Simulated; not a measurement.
This script for the Python package of the program (0.2.0) starts 3 runs on ThGe, space group Fm-3m. What input does the engine get in each?

`xc_thge.py`:
```python
"""One structure of ThGe under several functionals."""

import csv
import warnings

import dft as az


def main() -> None:
    warnings.simplefilter("ignore", az.DeckWarning)

    lattice = az.Lattice.of(
        (0.0, 3.023, 3.023),
        (3.023, 0.0, 3.023),
        (3.023, 3.023, 0.0),
    )
    sites = [
        ("Th", (0.5, 0.5, 0.5)),
        ("Ge", (0.0, 0.0, 0.0)),
    ]
    thge = az.Crystal(lattice=lattice)
    for symbol, position in sites:
        thge = thge.atom(symbol, position)

    calculation = (
        thge.calculation()
        .occupations(az.OccupationsMethod.FERMI_DIRAC, width=0.1)  # the run then minimises F = E - TS
        .pseudopotentials("paw")
        .kpoints(length=24)  # sampling of the Brillouin zone
        .basis(20 * az.Ha)
        .stress()
    )

    rows = []
    for value in ["lda", "r2scan", "pbesol"]:
        summary = calculation.functional(value).run(threads=1).report
        rows.append((value, summary["free_energy_ev"] / len(summary["lattice"]["sites"]), summary["n_iterations"], sum(summary["stress_gpa"][i][i] for i in range(3)) / 3, summary["n_kpoints"]))

    with open("xc.csv", "w", newline="") as handle:
        writer = csv.writer(handle)
        writer.writerow(["functional", "F/atom (eV)", "iterations", "P (GPa)", "k-points"])
        writer.writerows([round(v, 5) if isinstance(v, float) else v for v in row] for row in rows)
    print(open("xc.csv").read())


if __name__ == "__main__":
    main()
```

Run 1:
```yaml
crystal:
  lattice:
    - [0.0, 3.023, 3.023]
    - [3.023, 0.0, 3.023]
    - [3.023, 3.023, 0.0]
  atoms:
    - { symbol: Th, position: [0.5, 0.5, 0.5] }
    - { symbol: Ge, position: [0.0, 0.0, 0.0] }
basis:
  ecutwfc: 544.22772491976
kpoints:
  mp_grid:
    grid: [7, 7, 7]
hamiltonian:
  xc: lda
  pseudopotentials:
    kind: paw
scf:
  occupations:
    method: fermi_dirac
    width: 0.1
output:
  stress: true
```

Run 2, against run 1:
```diff
-  xc: lda
+  xc: r2scan
```

Run 3, against run 1:
```diff
-  xc: lda
+  xc: pbesol
```

```console
$ python xc_thge.py
functional,F/atom (eV),iterations,P (GPa),k-points
lda,-8544.79293,7,-3.12892,20
r2scan,-8774.63759,8,2.23194,20
pbesol,-8655.57019,6,-1.40749,20
```

From lowest to highest: LDA (-3.1 GPa), PBEsol (-1.4 GPa) and r2SCAN (2.2 GPa). At a fixed cell a lower pressure usually means a smaller equilibrium volume, so LDA prefers the smallest cell and r2SCAN the largest.

Caveats:
- For a metal this k-point mesh is coarse: on a finer one energies can move by several to tens of meV an atom and pressures by half a GPa or more, differences at one mesh by less.
- Pressure is positive in compression.
- Spin-orbit coupling, which matters for elements this heavy, is left out.
- The starting cell is as deposited in a crystallographic database; the results hold for this polymorph, which needn't be the stable one.
- Total energies of different functionals can't be compared; pressures, moments and gaps at this one structure can.
- It ran for 6.3 s on 1 thread of Intel(R) Xeon(R) Platinum 8488C (Sapphire Rapids), with other jobs on the host, peak memory 0.65 GiB.

(Lines on the test bed's own set-up are left out of the output.)
